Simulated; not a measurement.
# BH3OTe: inputs that go wrong

Aim: try 4 inputs for BH3OTe as typed, read how each ends, and find what has to change.

The runs use an electronic-structure code, Gaussian basis; the settings change from run to run.

## (1) The molecule

The structure was relaxed beforehand with PBE0-D4 in a triple-zeta def2 set. Te takes a core potential in def2 sets; no spin-orbit term is included.

SMILES `OB[TeH]`, 6 atoms, charge 0, spin multiplicity 1.

Atoms are counted from 1 here; the program's logs count them from 0.

Bond lengths: O1–B2 1.347 Å, O1–H4 0.960 Å, B2–Te3 2.170 Å, B2–H5 1.193 Å, Te3–H6 1.653 Å. Angles: B2–O1–H4 116.4°, O1–B2–Te3 123.3°, O1–B2–H5 118.1°, Te3–B2–H5 118.6°, B2–Te3–H6 92.1°.

## (2) Attempt 1

Contents of in.yaml:

```yaml
crystal:
  periodic: [false, false, false]
  atoms:
    - {symbol: O, position_ang: [-1.098049, -0.470664, -1.217409]}
    - {symbol: B, position_ang: [-0.115026, 0.006592, -0.422054]}
    - {symbol: Te, position_ang: [0.049045, 0.955804, 1.632647]}
    - {symbol: H, position_ang: [-1.975039, -0.023200, -1.210518]}
    - {symbol: H, position_ang: [1.328174, -0.440789, -0.937564]}
    - {symbol: H, position_ang: [1.658283, 0.782358, 1.892678]}
basis:
  gaussian: {orbitals: def2-TZVP, fitting: {mean_field: cc-pVTZ-jkfit}}
hamiltonian: {xc: {name: wB97M-V}}
```

Run with:

```console
$ dft run in.yaml --threads 2 --pin off --events-out ev --progress --plain --max-ram 4352MiB
```

Standard output:

```text
Functional definition: wB97M-V
  name "wB97M-V"
  cite "Mardirossian & Head-Gordon, J. Chem. Phys. 144, 214110 (2016) doi:10.1063/1.4952647"
  cite "Becke, J. Chem. Phys. 107, 8554 (1997) doi:10.1063/1.475007"
  cite "Vydrov & Van Voorhis, J. Chem. Phys. 133, 244103 (2010) doi:10.1063/1.3521275"
  # Of w^i u^j: cxij and so on, Table III.
  parameter omega = 0.3/bohr
  parameter cx = 0.15
  parameter cx01 = 1.007
  parameter cx10 = 0.259
  parameter css00 = 0.443
  parameter css04 = -1.437
  parameter css10 = -4.535
  parameter css20 = -3.390
  parameter css43 = 4.278
  parameter cos00 = 1.000
  parameter cos10 = 1.358
  parameter cos20 = 2.924
  parameter cos21 = -8.812
  parameter cos60 = -1.390
  parameter cos61 = 9.142
  parameter b = 6.0
  parameter c = 0.01
  gx(w, u) = 1 - cx + cx01*u + cx10*w
  gss(w, u) = css00 + css04*u^4 + css10*w + css20*w^2 + css43*w^4*u^3
  gos(w, u) = cos00 + cos10*w + (cos20 + cos21*u)*w^2 + (cos60 + cos61*u)*w^6
  exchange = spin_sum(e_x_unif_sr(omega)*gx(b97_w, b97_u_x)) + cx*exact_x_sr(omega) + exact_x_lr(omega)
  correlation = spin_sum(e_c_pw_mod_same_spin*gss(b97_w, b97_u_same))
      + integral(e_c_pw_mod_opposite_spin*gos(b97_w_opposite, b97_u_opposite)) + vv10(b, c)
Error: <dir> the basis set cc-pVTZ-JKFIT has no functions for Te
```

It took 0.36 s on 2 threads of Intel Xeon at 2.50GHz, shared host.

Diagnosis: Refused before any calculation. The fitting set named has no entry for an element of this molecule. Cure: leave the fitting key out, or name a set that covers all elements and suits the basis. Its coordinates are also moved off the relaxed structure.

## (3) Attempt 2

Contents of in.yaml:

```yaml
crystal:
  periodic: [false, false, false]
  atoms:
    - {symbol: O, position_ang: [-0.914414, -0.378943, -1.109623]}
    - {symbol: B, position_ang: [0.076099, -0.232118, -0.378930]}
    - {symbol: Te, position_ang: [0.018306, 0.740754, 1.363003]}
    - {symbol: H, position_ang: [-1.670748, -0.025518, -0.820804]}
    - {symbol: H, position_ang: [1.030939, -0.659800, -0.709496]}
    - {symbol: H, position_ang: [1.498549, 0.496745, 1.613254]}
basis:
  gaussian: {orbitals: def2-mTZVPP}
hamiltonian: {xc: {name: LC-wPBE}, pseudopotentials: {relativity: scalar}}
kpoints: {mp_grid: {grid: [2, 2, 2]}}
```

Launched as before.

Standard output:

```text
Error: invalid value for `basis.gaussian`: such a run doesn't read kpoints; remove what it names
```

Wall time 0.11 s (2 threads of Intel Xeon at 2.50GHz, shared host).

Diagnosis: The program refused the input. The input holds a key that doesn't belong there. Its coordinates are also moved off the relaxed structure. 

## (4) Attempt 3

Contents of in.yaml:

```yaml
crystal:
  periodic: [false, false, false]
  atoms:
    - {symbol: O, position_ang: [-0.993929, -0.411894, -1.206112]}
    - {symbol: B, position_ang: [0.082717, -0.252302, -0.411880]}
    - {symbol: Te, position_ang: [0.019898, 0.805167, 1.481525]}
    - {symbol: H, position_ang: [-1.816030, -0.027736, -0.892178]}
    - {symbol: H, position_ang: [1.120586, -0.717174, -0.771191]}
    - {symbol: H, position_ang: [1.628857, 0.539941, 1.753537]}
basis:
  gaussian: {orbitals: def2-TZVPD}
magnetization: {spin_polarized: true, initial_magnetization: 0}
hamiltonian: {xc: {name: TPSS}}
output: {forces: true}
```

Launched as before.

Standard output:

```text
Error: YAML parse error: error: line 13 column 19: hamiltonian.xc: no functional is named "TPSS"; the names, which are not case-sensitive, are SVWN5, SPW92, PBE, PBE0, PBEsol, revPBE, revPBE0, RPBE, rPW86-PBE, HSE06, wPBEh, LC-wPBE, HISS, HF, BLYP, B3LYP, B3LYP5, BHLYP, CAM-B3LYP, r2SCAN, r2SCANh, r2SCAN0, r2SCAN50, B97, wB97, wB97X, wB97X-V, B97M-V, wB97M-V, B2PLYP, B2GP-PLYP, PBE0-DH, PBE-QIDH
  --> <input>:13:19
   |
11 |   gaussian: {orbitals: def2-TZVPD}
12 | magnetization: {spin_polarized: true, initial_magnetization: 0}
13 | hamiltonian: {xc: {name: TPSS}}
   |                   ^ hamiltonian.xc: no functional is named "TPSS"; the names, which are not case-sensitive, are SVWN5, SPW92, PBE, PBE0, PBEsol, revPBE, revPBE0, RPBE, rPW86-PBE, HSE06, wPBEh, LC-wPBE, HISS, HF, BLYP, B3LYP, B3LYP5, BHLYP, CAM-B3LYP, r2SCAN, r2SCANh, r2SCAN0, r2SCAN50, B97, wB97, wB97X, wB97X-V, B97M-V, wB97M-V, B2PLYP, B2GP-PLYP, PBE0-DH, PBE-QIDH
14 | output: {forces: true}
   |
```

Run time: 0.06 s. Hardware: 2 threads of Intel Xeon at 2.50GHz, shared host.

**Diagnosis.** Refused before any calculation. The method's name isn't one that the program takes here. To mend it, name a functional that the program knows.

## (5) Attempt 4

Contents of in.yaml:

```yaml
crystal:
  periodic: [false, false, false]
  atoms:
    - {symbol: O, position_ang: [-0.993929, -0.411894, -1.206112]}
    - {symbol: B, position_ang: [0.082717, -0.252302, -0.411880]}
    - {symbol: Te, position_ang: [0.019898, 0.805167, 1.481525]}
    - {symbol: H, position_ang: [-1.816030, -0.027736, -0.892178]}
    - {symbol: H, position_ang: [1.120586, -0.717174, -0.771191]}
    - {symbol: H, position_ang: [1.628857, 0.539941, 1.753537]}
basis:
  gaussian: {orbitals: def2-mTZVPP, final_grid: {core_spheres: 1, valence_spheres: 1, degree: 3}}
hamiltonian: {xc: {name: wB97M-V}}
scf: {lower_state_search: full}
output: {forces: true}
```

The command is unchanged.

Standard output, cut to the lines that bear on the results:

```text
Functional definition: wB97M-V
  name "wB97M-V"
  cite "Mardirossian & Head-Gordon, J. Chem. Phys. 144, 214110 (2016) doi:10.1063/1.4952647"
  cite "Becke, J. Chem. Phys. 107, 8554 (1997) doi:10.1063/1.475007"
  cite "Vydrov & Van Voorhis, J. Chem. Phys. 133, 244103 (2010) doi:10.1063/1.3521275"
  # Of w^i u^j: cxij and so on, Table III.
[...]
  gx(w, u) = 1 - cx + cx01*u + cx10*w
  gss(w, u) = css00 + css04*u^4 + css10*w + css20*w^2 + css43*w^4*u^3
  gos(w, u) = cos00 + cos10*w + (cos20 + cos21*u)*w^2 + (cos60 + cos61*u)*w^6
[...]
      + integral(e_c_pw_mod_opposite_spin*gos(b97_w_opposite, b97_u_opposite)) + vv10(b, c)
950 factors; integrals over basis functions are off by at most 1.0e-3 eV
227 factors; integrals over basis functions are off by at most 1.8e-5 eV
[...]
a density is far from that of the atoms, so the factors are made again for it
[...]
227 factors; integrals over basis functions are off by at most 1.8e-5 eV
mean field -10106.60657152 eV, -371.4109409995 hartree, gradient 1.1e-5 eV, S^2 0.000000; 0 other end points of the search recorded, 0 dependent functions left out
[...]
reference -10106.60666229 eV, -371.4109443350 hartree; 20, 20 occupied and 74, 74 virtual orbitals, 974 factors
Total energy: -10106.60666229 eV, -371.4109443350 hartree
Atom 0 at    -0.993929    -0.411894    -1.206112 Å, force    -2.331064     4.762694     7.576413 eV/Å
Atom 1 at     0.082717    -0.252302    -0.411880 Å, force    -3.849598     1.720001     1.324232 eV/Å
Atom 2 at     0.019898     0.805167     1.481525 Å, force    -0.516282    -3.379285    -6.387290 eV/Å
Atom 3 at    -1.816030    -0.027736    -0.892178 Å, force     7.987708    -4.679304    -4.774948 eV/Å
Atom 4 at     1.120586    -0.717174    -0.771191 Å, force    -3.965633     1.620038     1.087580 eV/Å
Atom 5 at     1.628857     0.539941     1.753537 Å, force     2.674869    -0.044144     1.174013 eV/Å
Dipole moment:     0.004574     0.156306     0.286547 e Å
```

Wall time 29 s (2 threads of Intel Xeon at 2.50GHz, shared host).

Diagnosis: The run converged, but a converged run isn't a right one. The integration grid is far too coarse. Its energy carries the error of the grid. To mend it, drop final_grid and take the default grid.

## (6) How the tries ended

```csv
attempt,level,ended,cause,time
1,wB97M-V/def2-TZVP,refused,the fitting set named has no entry for an element of this molecule,0.36 s
2,LC-wPBE/def2-mTZVPP,refused,the input holds a key that doesn't belong there,0.11 s
3,TPSS/def2-TZVPD,refused,the method's name isn't one that the program takes here,0.06 s
4,wB97M-V/def2-mTZVPP,converged,the integration grid is far too coarse,29 s
```

**Reading.** 3 refused, 1 converged. A refusal costs next to no computing time. The dangerous case is the input that converges on a wrong geometry, charge, spin, basis or grid: often only a look at the input shows it.
